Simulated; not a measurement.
# CdCO3: a trial structure relaxed, part 4 of 4

Where does CdCO3 go from the start given, structure reported for this formula (R-3c, No. 167)?

DFT PBE, scalar-relativistic, plane waves, PAW. Earlier steps stand in the parts before.

### Step 5. Changed: accuracy high, ecutwfc left out

File input.yaml:

```yaml
crystal:
  lattice:
    - [2.4992290986, 1.4429305929, 5.5459526422]
    - [-2.4992290986, 1.4429305929, 5.5459526422]
    - [0.0, -2.8858611857, 5.5459526422]
  atoms:
    - { symbol: Cd, position: [0.5, 0.5, 0.5] }
    - { symbol: Cd, position: [0.0, 0.0, 0.0] }
    - { symbol: C, position: [0.75, 0.75, 0.75] }
    - { symbol: C, position: [0.25, 0.25, 0.25] }
    - { symbol: O, position: [0.009198454, 0.490801546, 0.75] }
    - { symbol: O, position: [0.75, 0.009198454, 0.490801546] }
    - { symbol: O, position: [0.490801546, 0.75, 0.009198454] }
    - { symbol: O, position: [0.990801546, 0.509198454, 0.25] }
    - { symbol: O, position: [0.25, 0.990801546, 0.509198454] }
    - { symbol: O, position: [0.509198454, 0.25, 0.990801546] }
kpoints:
  mp_grid: { grid: [6, 6, 6] }
hamiltonian:
  xc: pbe
scf:
  occupations: { method: gaussian, width: 0.02 }
output:
  forces: true
  eigenvalues: true
  stress: true
accuracy: high
```

Command:

```console
> dft run input.yaml --threads 1 --pin off --max-ram 2560MiB --backend cpu --events-out ev --progress --plain --runs-dir out
```

The program printed:

```text
Warning: RAYON_NUM_THREADS=1 ignored (pool sized by the plan → 1); use --threads N
Engine: dft, x86_64-unknown-linux-gnu
Pseudopotentials: kind: paw
Pseudopotential: Cd, paw, valence charge 20, recommended cutoff 420 eV (normal), Cd.paw
Pseudopotential: C, paw, valence charge 4, recommended cutoff 420 eV (normal), C.paw
Pseudopotential: O, paw, valence charge 6, recommended cutoff 420 eV (normal), O.paw
Functional definition: PBE
  parameter kappa = 0.804
  parameter beta = 0.06672455060314922
  exchange = pbe_x(kappa = kappa, mu = beta*pi^2/3)
  correlation = pbe_c(beta = beta)
Crystal: 10 atoms, lattice volume = 119.999 Å³
Basis set: ecut = 420 eV, 2377 PW (Γ), exchange–correlation on 96×96×96 points (8 copies of the dense FFT grid, shifted against one another)
Bands: 52, of which v1, the nominal top of the filled ones, is band 42 counted from 1 (41 counted from 0)
Symmetry: 12 space group operations
Space group: R-3c (ITA 167), of the structure as read, at distance tolerance 4.9e-5 Å
k-points: 32 of 216
Non-local potential: Cd, projectors of the file, l = 0: 3, l = 1: 2, l = 2: 2, l = 3: 1
Non-local potential: C, projectors of the file, l = 0: 2, l = 1: 2, l = 2: 1
Non-local potential: O, projectors of the file, l = 0: 2, l = 1: 2, l = 2: 1
PAW form: soft (Blöchl's): semilocal exchange-correlation on the pseudo side does not see the compensation charge
PAW one-centre angular grid: Cd, 590 points (default); XC on 64 Gauss nodes
PAW one-centre angular grid: C, 110 points (default); XC on 64 Gauss nodes
PAW one-centre angular grid: O, 110 points (default); XC on 64 Gauss nodes
Initial density: superposition of atomic densities (neutral atoms: chi_scale 0, normalization atom), corrected by the library's trained network
Initial wavefunctions: pseudopotential atomic-orbital guess
Functional: x = pbe(κ = 0.804, μ = 0.2195149727645171), c = pbe(β = 0.06672455060314922)
SCF iter   1: F=—  HF=-20414.106164 eV  |F-HF|=—  |Δ(HF+E_count)|=         —  Δρ=1.19e-3  dr2=3.89e-4  ethr=1.77e-3  ⟨swp⟩=6.7  Hψ=6339  notcnv=0  defer=2
preconditioner: auto → Resta (q_TF=auto, 2.571 Å⁻¹)  ε∞=4.4  [insulator: Δε(μ)=2.644 eV  Ē_g=15.172 eV  σ=0.020 eV  W_gap=1.00  n_scr=34 (ndim 8)  ℏωp=28.0 eV  f_vac=0.084  D(μ)=0.00/eV (n_scr^D=0)  ε∞_Penn≈4.4]
SCF iter   2: F=—  HF=-20414.109784 eV  |F-HF|=—  |Δ(HF+E_count)|=   3.62e-3  Δρ=6.74e-4  dr2=1.32e-4  ethr=4.63e-7  ⟨swp⟩=3.0  Hψ=4129  notcnv=0  defer=104
SCF iter   3: F=—  HF=-20414.110644 eV  |F-HF|=—  |Δ(HF+E_count)|=   8.61e-4  Δρ=1.77e-4  dr2=2.27e-5  ethr=1.57e-7  ⟨swp⟩=2.0  Hψ=2560  notcnv=0  defer=72
automatic band count: iteration 3 solves 51 bands in place of 52: the levels show a gap, and the empty bands left out lie too high to hold charge; the band table lists the bands solved (type scf.n_extra_bands for more)
SCF iter   4: F=—  HF=-20414.110593 eV  |F-HF|=—  |Δ(HF+E_count)|=   5.14e-5  Δρ=6.60e-5  dr2=3.37e-6  ethr=2.71e-8  ⟨swp⟩=2.0  Hψ=2584  notcnv=0  defer=72
SCF iter   5: F=—  HF=-20414.110596 eV  |F-HF|=—  |Δ(HF+E_count)|=   3.08e-6  Δρ=2.83e-5  dr2=7.18e-7  ethr=4.01e-9  ⟨swp⟩=2.0  Hψ=2584  notcnv=0  defer=72
iter 6 met the thresholds in force, and the SCF goes on for the forces or the stress (scf.convergence.dr2_threshold)
SCF iter   6: F=-20414.110597 eV  HF=-20414.110597 eV  |F-HF|=8.50e-8  |Δ(HF+E_count)|=   9.36e-7  Δρ=7.55e-6  dr2=5.76e-8  ethr=1.19e-10  ⟨swp⟩=8.2  Hψ=7548  notcnv=0
SCF iter   7: F=—  HF=-20414.110597 eV  |F-HF|=—  |Δ(HF+E_count)|=   9.86e-8  Δρ=1.61e-6  dr2=2.67e-9  ethr=6.85e-11  ⟨swp⟩=2.0  Hψ=2484  notcnv=0
SCF iter   8: F=—  HF=-20414.110597 eV  |F-HF|=—  |Δ(HF+E_count)|=   2.22e-9  Δρ=8.33e-7  dr2=4.21e-10  ethr=3.17e-12  ⟨swp⟩=2.0  Hψ=2776  notcnv=0
SCF iter   9: F=-20414.110597 eV  HF=-20414.110597 eV  |F-HF|=1.09e-11  |Δ(HF+E_count)|=  1.46e-10  Δρ=1.75e-7  dr2=1.89e-11  ethr=1.00e-12  ⟨swp⟩=5.7  Hψ=6104  notcnv=0
SCF 1 converged in 9 iterations: F = -20414.110597 eV  dr2 = 1.89e-11
SCF converged after 9 iterations
Free energy (F): -20414.110597 eV
Harris-Foulkes:  -20414.110597 eV  (|F-HF|=1.09e-11)
Internal energy: -20414.110597 eV  (E = F + TS)
E sigma→0 (E₀):  -20414.110597 eV
Fermi energy:    7.957854 eV
--- Per-component energies (eV) ---
  E_band       = -1089.106409
  E_kinetic    = 2240.701445
  E_local      = -9484.984270  (includes V_loc(G=0)·N_el)
  E_nonlocal   = 416.159085
  E_hartree    = 4088.162045
  E_xc         = -885.318951
  E_vxc        = -1117.832392  (∫ρ·V_xc dr)
  E_paw        = -9321.207029  (= ΣΔE_a)
  E_vpaw       = -1319.488989  (= ΣTr[D̂ρ^β])
  E_aug_tail   = 0.014814  (compensation charges beyond the density's cutoff)
  E_ewald      = -7467.637737
  E_smearing   = -0.000000  (= −TS)
  E_closure    = 0.000000  (closes the sum)
  Σ components = -20414.110597   (vs F -20414.110597, Δ=0.00e0)
--- Forces (eV/Å), atoms counted from 1 ---
  atom   1  Cd    -0.00000000     0.00000000    -0.00000000
  atom   2  Cd     0.00000000    -0.00000000     0.00000000
  atom   3  C     -0.00000000    -0.00000000    -0.00000000
  atom   4  C      0.00000000     0.00000000     0.00000000
  atom   5  O      0.00329986    -0.00000000    -0.00000000
  atom   6  O     -0.00164993     0.00285776    -0.00000000
  atom   7  O     -0.00164993    -0.00285776     0.00000000
  atom   8  O     -0.00329986    -0.00000000     0.00000000
  atom   9  O      0.00164993    -0.00285776     0.00000000
  atom  10  O      0.00164993     0.00285776    -0.00000000
  max |Σ_I F_I| component: 1.30e-17 eV/Å
--- Stress (GPa, compression-positive) ---
        0.010082       0.000000       0.000000
        0.000000       0.010082      -0.000000
        0.000000      -0.000000      -0.001023
  P = ⅓ Tr σ = 0.0064 GPa (0.064 kbar)
--- Band table (eV; the first three rows and the last of 32) ---
  k-point 0: bands = ["-93.6783", "-93.6783", "-54.7902", "-54.7902", "-54.7899", "-54.7899", "-54.7557", "-54.7550", "-15.4303", "-15.1903", "-12.2394", "-12.2394", "-12.1150", "-12.1150", "-2.1258", "-1.7249", "-1.1180", "-1.1180", "-0.6909", "-0.2252", "-0.2252", "0.0789", "0.0789", "0.2533", "0.2533", "0.3973", "0.3973", "0.4262", "0.7969", "1.4206", "2.2280", "2.2280", "4.2075", "4.2075", "4.7586", "4.8505", "4.8505", "5.4159", "5.4159", "5.4843", "5.6484", "5.6484", "9.2791", "10.7636", "11.7163", "14.4245", "14.8542", "16.1957", "16.1957", "16.7234", "16.7234"]
  k-point 1: bands = ["-93.6783", "-93.6783", "-54.7902", "-54.7902", "-54.7899", "-54.7899", "-54.7557", "-54.7550", "-15.3998", "-15.1967", "-12.2436", "-12.2362", "-12.1555", "-12.1323", "-1.9985", "-1.8598", "-1.0143", "-0.9754", "-0.5831", "-0.2778", "-0.2018", "-0.0645", "0.0502", "0.2667", "0.3500", "0.4123", "0.4253", "0.5431", "0.8423", "1.3765", "2.1577", "2.1657", "3.8956", "3.9316", "4.6997", "4.7519", "5.1068", "5.1579", "5.3794", "5.3936", "5.5485", "5.9895", "9.7478", "10.8371", "11.8493", "14.2670", "14.8266", "15.5448", "16.1586", "16.3571", "16.6894"]
  k-point 2: bands = ["-93.6783", "-93.6783", "-54.7902", "-54.7901", "-54.7900", "-54.7900", "-54.7556", "-54.7552", "-15.3291", "-15.2174", "-12.2587", "-12.2343", "-12.2228", "-12.1713", "-1.9351", "-1.8314", "-0.8310", "-0.7639", "-0.5030", "-0.4202", "-0.0397", "-0.0378", "0.2058", "0.2355", "0.2875", "0.3953", "0.5712", "0.6903", "1.0295", "1.2888", "1.8935", "1.9006", "3.4359", "3.5195", "4.3746", "4.5618", "4.8135", "5.2012", "5.3309", "5.3740", "5.8919", "6.3203", "10.7296", "11.0864", "11.9906", "13.2376", "14.9317", "15.3582", "15.7323", "16.1159", "16.5107"]
  k-point 31: bands = ["-93.6783", "-93.6783", "-54.7901", "-54.7901", "-54.7901", "-54.7901", "-54.7554", "-54.7554", "-15.3118", "-15.3118", "-12.1779", "-12.1779", "-12.1779", "-12.1779", "-2.0198", "-2.0198", "-0.8234", "-0.8234", "-0.8234", "-0.8234", "0.0003", "0.0003", "0.1649", "0.1649", "0.1649", "0.1649", "1.0510", "1.0510", "1.3722", "1.3722", "1.3722", "1.3722", "4.9877", "4.9877", "4.9877", "4.9877", "5.1302", "5.1302", "5.1347", "5.1347", "5.1347", "5.1347", "9.9985", "9.9985", "12.6009", "12.6009", "16.3710", "16.3710", "16.3833", "16.3833", "16.3833"]
```

Run time: 13 s. Hardware: 1 thread of Intel Xeon at 2.70GHz, shared host; peak memory 0.52 GiB.

```csv
run,ending,energy change,pressure (GPa),gap (eV),force (eV/Å),cycles,time
step 4,converged,0,0.0,2.64,0.00,-,34 s
variant,converged,0.0 meV/atom,0.0,2.64,0.00,9,13 s
```

The changed input (accuracy level) leaves the energy the same to the digits printed.

### Step 6. Results

The summary covers parts 1 to 4. Changes of volume or cell count from the first structure of part 1.

Formation energies count from the elements, computed with the same settings in runs not shown here.

| quantity | value |
| --- | --- |
| cell (conventional) | a = 4.998 Å, b = 4.998 Å, c = 16.638 Å, α = 90.00°, β = 90.00°, γ = 120.00° |
| space group | R-3c (No. 167) |
| volume | 12.00 Å³/atom |
| gap on the mesh | 2.64 eV |
| formation energy from the elements | -1.351 eV/atom |

**Reading.** The space group stayed R-3c, and from the first guess the volume went from 11.39 to 12.00 Å³/atom. With -1.35 eV/atom it lies under the elements, which doesn't yet make it stable against other compounds of them.

These are semilocal Kohn-Sham gaps, which aren't the measured quantity. Such gaps usually fall short of the measured ones.
